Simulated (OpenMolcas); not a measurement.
# Ni⁴⁺ among point charges: CASSCF and CASPT2 levels and susceptibility, part 2 of 2

How does a field of 6 point charges split the states of Ni⁴⁺, and what χT follows?

OpenMolcas 26.06; ANO-RCC-VDZP, DKH2, active space 6 electrons in 5 orbitals (3d), orbitals: per spin and parity. Surroundings: 6 point charges of -1.76 e arranged as a trigonal antiprism (D3d), 2.14 Å from the ion, with a polar angle of 60.8° against the regular 54.74°. Earlier steps stand in the parts before.

## 7. CASPT2: IPEA 0.25, imaginary shift 0.1 (closed shells correlated: 3s 3p)

a.inp reads:

```
>>> COPY JOB001 $Project.JobIph
&CASPT2
Multistate=5 1 2 3 4 5
NoMult
Frozen=2 3
IPEA=0.25
Imaginary=0.1
MaxIter=60
WThr=0.0 0.3 0.05
PrWF=0.5
NoMix
>>> COPY JOB002 $Project.JobIph
&CASPT2
Multistate=45 1 2 3 4 5 6 7 8 9 10 11 12 13 14 15 16 17 18 19 20 21 22
23 24 25 26 27 28 29 30 31 32 33 34 35 36 37 38 39 40 41 42 43 44 45
NoMult
Frozen=2 3
IPEA=0.25
Imaginary=0.1
MaxIter=60
WThr=0.0 0.3 0.05
PrWF=0.5
NoMix
>>> COPY JOB003 $Project.JobIph
&CASPT2
Multistate=50 1 2 3 4 5 6 7 8 9 10 11 12 13 14 15 16 17 18 19 20 21 22
23 24 25 26 27 28 29 30 31 32 33 34 35 36 37 38 39 40 41 42 43 44 45 46
47 48 49 50
NoMult
Frozen=2 3
IPEA=0.25
Imaginary=0.1
MaxIter=60
WThr=0.0 0.3 0.05
PrWF=0.5
NoMix
```

Log:

```text
Orbital specifications:
      -----------------------

      Symmetry species                           1   2
                                                ag  au
      Frozen orbitals                            2   3
      Inactive orbitals                          1   3
      Active orbitals                            5   0
      Secondary orbitals                         7  13
      Deleted orbitals                           0   0
      Number of basis functions                 15  19
Type of calculation                        SS-CASPT2
      Fock operator                              state-specific
      IPEA shift                                 0.25
      Real shift                                 0.00
      Imaginary shift                            0.10
      The input orbitals will be transformed to quasi-canonical
Reference energy:       -1525.4557116431
      E2 (Non-variational):      -0.2949162957
      Shift correction:          -0.0000515610
      E2 (Variational):          -0.2949678567
      Total energy:           -1525.7506794998
      Residual norm:              0.0000004264
      Reference weight:           0.96507
      Contributions to the CASPT2 correlation energy
      Active & Virtual Only:         -0.0846086502
      One Inactive Excited:          -0.1470078099
      Two Inactive Excited:          -0.0632998356
Reference energy:       -1525.4503181415
      E2 (Non-variational):      -0.2950004162
      Shift correction:          -0.0000517664
      E2 (Variational):          -0.2950521826
      Total energy:           -1525.7453703241
      Residual norm:              0.0000005001
      Reference weight:           0.96501
      Contributions to the CASPT2 correlation energy
      Active & Virtual Only:         -0.0844529111
      One Inactive Excited:          -0.1471150467
      Two Inactive Excited:          -0.0634324584
::    CASPT2 Root  1     Total energy:  -1525.75067950
::    CASPT2 Root  2     Total energy:  -1525.74537032
::    CASPT2 Root  3     Total energy:  -1525.74528214
::    CASPT2 Root  4     Total energy:  -1525.73422907
::    CASPT2 Root  5     Total energy:  -1525.73413199
Orbital specifications:
      -----------------------

      Symmetry species                           1   2
                                                ag  au
      Frozen orbitals                            2   3
      Inactive orbitals                          1   3
      Active orbitals                            5   0
      Secondary orbitals                         7  13
      Deleted orbitals                           0   0
      Number of basis functions                 15  19
Type of calculation                        SS-CASPT2
      Fock operator                              state-specific
      IPEA shift                                 0.25
      Real shift                                 0.00
      Imaginary shift                            0.10
      The input orbitals will be transformed to quasi-canonical
Reference energy:       -1525.3199064222
      E2 (Non-variational):      -0.2982695961
      Shift correction:          -0.0000511039
      E2 (Variational):          -0.2983207000
      Total energy:           -1525.6182271222
      Residual norm:              0.0000001366
      Reference weight:           0.96479
      Contributions to the CASPT2 correlation energy
      Active & Virtual Only:         -0.0834873062
      One Inactive Excited:          -0.1573425120
      Two Inactive Excited:          -0.0574397780
Reference energy:       -1525.3199064203
      E2 (Non-variational):      -0.2983011212
      Shift correction:          -0.0000511634
      E2 (Variational):          -0.2983522846
      Total energy:           -1525.6182587049
      Residual norm:              0.0000001362
      Reference weight:           0.96478
      Contributions to the CASPT2 correlation energy
      Active & Virtual Only:         -0.0834872311
      One Inactive Excited:          -0.1573667871
      Two Inactive Excited:          -0.0574471030
::    CASPT2 Root  1     Total energy:  -1525.61822712
::    CASPT2 Root  2     Total energy:  -1525.61825870
::    CASPT2 Root  3     Total energy:  -1525.61793770
::    CASPT2 Root  4     Total energy:  -1525.61628803
::    CASPT2 Root  5     Total energy:  -1525.61626721
::    CASPT2 Root  6     Total energy:  -1525.61544423
::    CASPT2 Root  7     Total energy:  -1525.61394742
::    CASPT2 Root  8     Total energy:  -1525.61394218
::    CASPT2 Root  9     Total energy:  -1525.61119205
::    CASPT2 Root 10     Total energy:  -1525.61114703
::    CASPT2 Root 11     Total energy:  -1525.61086729
::    CASPT2 Root 12     Total energy:  -1525.61688895
::    CASPT2 Root 13     Total energy:  -1525.61786297
::    CASPT2 Root 14     Total energy:  -1525.61777295
::    CASPT2 Root 15     Total energy:  -1525.60534585
::    CASPT2 Root 16     Total energy:  -1525.60534810
::    CASPT2 Root 17     Total energy:  -1525.60486451
::    CASPT2 Root 18     Total energy:  -1525.60519873
::    CASPT2 Root 19     Total energy:  -1525.60244349
::    CASPT2 Root 20     Total energy:  -1525.60238946
::    CASPT2 Root 21     Total energy:  -1525.60335292
::    CASPT2 Root 22     Total energy:  -1525.58907879
::    CASPT2 Root 23     Total energy:  -1525.58754292
::    CASPT2 Root 24     Total energy:  -1525.58753654
::    CASPT2 Root 25     Total energy:  -1525.58280233
::    CASPT2 Root 26     Total energy:  -1525.58291396
::    CASPT2 Root 27     Total energy:  -1525.58039824
::    CASPT2 Root 28     Total energy:  -1525.58044774
::    CASPT2 Root 29     Total energy:  -1525.57933246
::    CASPT2 Root 30     Total energy:  -1525.57934394
Orbital specifications:
      -----------------------

      Symmetry species                           1   2
                                                ag  au
      Frozen orbitals                            2   3
      Inactive orbitals                          1   3
      Active orbitals                            5   0
      Secondary orbitals                         7  13
      Deleted orbitals                           0   0
      Number of basis functions                 15  19
Type of calculation                        SS-CASPT2
      Fock operator                              state-specific
      IPEA shift                                 0.25
      Real shift                                 0.00
      Imaginary shift                            0.10
      The input orbitals will be transformed to quasi-canonical
Reference energy:       -1525.2590131345
      E2 (Non-variational):      -0.2976710994
      Shift correction:          -0.0000504405
      E2 (Variational):          -0.2977215399
      Total energy:           -1525.5567346744
      Residual norm:              0.0000001135
      Reference weight:           0.96512
      Contributions to the CASPT2 correlation energy
      Active & Virtual Only:         -0.0825934404
      One Inactive Excited:          -0.1598463544
      Two Inactive Excited:          -0.0552313046
Reference energy:       -1525.2585152167
      E2 (Non-variational):      -0.2988510872
      Shift correction:          -0.0000513078
      E2 (Variational):          -0.2989023950
      Total energy:           -1525.5574176117
      Residual norm:              0.0000001288
      Reference weight:           0.96476
      Contributions to the CASPT2 correlation energy
      Active & Virtual Only:         -0.0827502877
      One Inactive Excited:          -0.1615542032
      Two Inactive Excited:          -0.0545465963
::    CASPT2 Root  1     Total energy:  -1525.55673467
::    CASPT2 Root  2     Total energy:  -1525.55741761
::    CASPT2 Root  3     Total energy:  -1525.55173422
::    CASPT2 Root  4     Total energy:  -1525.55180987
::    CASPT2 Root  5     Total energy:  -1525.55167296
::    CASPT2 Root  6     Total energy:  -1525.55134052
::    CASPT2 Root  7     Total energy:  -1525.55103446
::    CASPT2 Root  8     Total energy:  -1525.54793504
::    CASPT2 Root  9     Total energy:  -1525.54796852
::    CASPT2 Root 10     Total energy:  -1525.54543579
::    CASPT2 Root 11     Total energy:  -1525.54649057
::    CASPT2 Root 12     Total energy:  -1525.54640278
::    CASPT2 Root 13     Total energy:  -1525.54549353
::    CASPT2 Root 14     Total energy:  -1525.54563113
::    CASPT2 Root 15     Total energy:  -1525.54409533
::    CASPT2 Root 16     Total energy:  -1525.54422721
::    CASPT2 Root 17     Total energy:  -1525.54340100
::    CASPT2 Root 18     Total energy:  -1525.54329672
::    CASPT2 Root 19     Total energy:  -1525.54298607
::    CASPT2 Root 20     Total energy:  -1525.53739428
::    CASPT2 Root 21     Total energy:  -1525.53807373
::    CASPT2 Root 22     Total energy:  -1525.53817752
::    CASPT2 Root 23     Total energy:  -1525.52254928
::    CASPT2 Root 24     Total energy:  -1525.52012310
::    CASPT2 Root 25     Total energy:  -1525.52017051
::    CASPT2 Root 26     Total energy:  -1525.50876948
::    CASPT2 Root 27     Total energy:  -1525.50971872
::    CASPT2 Root 28     Total energy:  -1525.50963461
::    CASPT2 Root 29     Total energy:  -1525.47571161
::    CASPT2 Root 30     Total energy:  -1525.47552588
```

Time for this run: 4.7 s (1 thread of Intel Xeon Platinum 8488C (Sapphire Rapids), shared host).

SS-CASPT2: lowest energy less the reference's lowest, -0.2950 hartree; reference weights 0.956 to 0.965.

States without spin-orbit coupling:

```csv
state,degeneracy,E (cm-1),free-ion L (%)
5A1,1,0,D (100)
5E,2,1175,D (100)
5E,2,3621,D (100)
3E,2,29066,H (96)
3A2,1,29133,H (91)
3E,2,29160,P (76)
3A2,1,29364,P (62)
3E,2,29498,H (97)
3A1,1,29681,H (96)
3E,2,30010,H (93)
3E,2,30619,H (95)
3A2,1,30685,H (95)
3E,2,31897,F (93)
3A2,1,31929,F (71)
3A1,1,32003,F (92)
3A2,1,32334,F (89)
3E,2,32540,F (74)
3A1,1,35467,G (92)
3E,2,35805,G (97)
3E,2,36833,G (97)
3E,2,37367,G (94)
3A1,1,37604,G (97)
3A2,1,37606,G (90)
1A2,1,42416,I (96)
```

With spin-orbit coupling:

```json
{"E (cm-1)": "0", "Degeneracy": "1", "Label": "A1", "2S+1": "5", "g": ""}
{"E (cm-1)": "54", "Degeneracy": "2", "Label": "E", "2S+1": "5", "g": "0.00 0.00 3.81"}
{"E (cm-1)": "240", "Degeneracy": "2", "Label": "E", "2S+1": "5", "g": "0.00 0.00 7.61"}
{"E (cm-1)": "1200", "Degeneracy": "1", "Label": "A2", "2S+1": "5", "g": ""}
{"E (cm-1)": "1210", "Degeneracy": "1", "Label": "A1", "2S+1": "5", "g": ""}
{"E (cm-1)": "1580", "Degeneracy": "2", "Label": "E", "2S+1": "5", "g": "0.00 0.00 5.55"}
{"E (cm-1)": "1690", "Degeneracy": "2", "Label": "E", "2S+1": "5", "g": "0.00 0.00 3.24"}
{"E (cm-1)": "1740", "Degeneracy": "1", "Label": "A2", "2S+1": "5", "g": ""}
{"E (cm-1)": "2000", "Degeneracy": "2", "Label": "E", "2S+1": "5", "g": "0.00 0.00 6.12"}
{"E (cm-1)": "2090", "Degeneracy": "1", "Label": "A1", "2S+1": "5", "g": ""}
{"E (cm-1)": "3490", "Degeneracy": "2", "Label": "E", "2S+1": "5", "g": "0.00 0.00 9.75"}
{"E (cm-1)": "3820", "Degeneracy": "1", "Label": "A2", "2S+1": "5", "g": ""}
{"E (cm-1)": "3860", "Degeneracy": "1", "Label": "A1", "2S+1": "5", "g": ""}
{"E (cm-1)": "4210", "Degeneracy": "2", "Label": "E", "2S+1": "5", "g": "0.00 0.00 3.42"}
{"E (cm-1)": "4560", "Degeneracy": "2", "Label": "E", "2S+1": "5", "g": "0.00 0.00 0.34"}
{"E (cm-1)": "4890", "Degeneracy": "1", "Label": "A2", "2S+1": "5", "g": ""}
{"E (cm-1)": "4890", "Degeneracy": "1", "Label": "A1", "2S+1": "5", "g": ""}
{"E (cm-1)": "28540", "Degeneracy": "2", "Label": "E", "2S+1": "3", "g": "0.00 0.00 5.36"}
{"E (cm-1)": "28650", "Degeneracy": "2", "Label": "E", "2S+1": "3", "g": "0.00 0.00 2.51"}
{"E (cm-1)": "28680", "Degeneracy": "1", "Label": "A1", "2S+1": "3", "g": ""}
{"E (cm-1)": "29170", "Degeneracy": "2", "Label": "E", "2S+1": "3", "g": "0.00 0.00 1.49"}
{"E (cm-1)": "29190", "Degeneracy": "1", "Label": "A1", "2S+1": "3", "g": ""}
{"E (cm-1)": "29230", "Degeneracy": "2", "Label": "E", "2S+1": "3", "g": "0.00 0.00 5.04"}
{"E (cm-1)": "29440", "Degeneracy": "1", "Label": "A2", "2S+1": "3", "g": ""}
```

Powder χT (cm³ K/mol): 0.26 at 2 K, 0.65 at 5 K, 1.29 at 10 K, 2.46 at 20 K, 3.92 at 50 K, 4.41 at 100 K, 4.57 at 150 K, 4.64 at 200 K, 4.68 at 250 K, 4.71 at 300 K.

## 8. The methods side by side

A. CASSCF
B. SS-CASPT2, IPEA 0.25, imaginary shift 0.1 (closed shells correlated: 3s 3p)

```
method  ground state  first state of that spin (cm-1)  first gap with spin-orbit (cm-1)  χT at 300 K
     A           5A1                          5E 1184                              52.9         4.71
     B           5A1                          5E 1175                              53.8         4.71
```

## 9. Outcome

This closing draws on all 2 parts.

| quantity | value |
| --- | --- |
| method | SS-CASPT2, IPEA 0.25, imaginary shift 0.1 (closed shells correlated: 3s 3p) |
| spin-free ground state | 5A1, 1-fold in its orbital part |
| first state of the same spin within the active space | 5E at 1170 cm⁻¹ |
| lowest level | 1-fold A1 |
| next level | 53.8 cm⁻¹ |
| χT at 300 K | 4.71 cm³ K/mol |
| effective moment at 300 K | 6.14 μB |

Cost by method:

| method | time of its own steps | time with the reference |
| --- | --- | --- |
| A. CASSCF | 23 s | 23 s |
| B. SS-CASPT2, IPEA 0.25, imaginary shift 0.1, +3s 3p | 4.7 s | 28 s |

Times are of one thread on a shared host.

In words: The spin-free ground state (5A1) comes to 100 % from free-ion D terms and keeps the highest spin of the shell. χT at 300 K is 4.71, against 3.01 cm³ K/mol for the spin alone, so orbital moment adds to it. An active space of the d shell alone favours high spin; real ions in strong fields can be low spin. CASPT2 does not keep the components of a term degenerate, and the means are used. The field of point charges can differ much from that of real complexes. With metal d orbitals alone active, the gaps between spin states are rough; where two lie within a few thousand cm-1, their order is open. Point charges carry no covalency, so the field is a model and not that of real ligands.
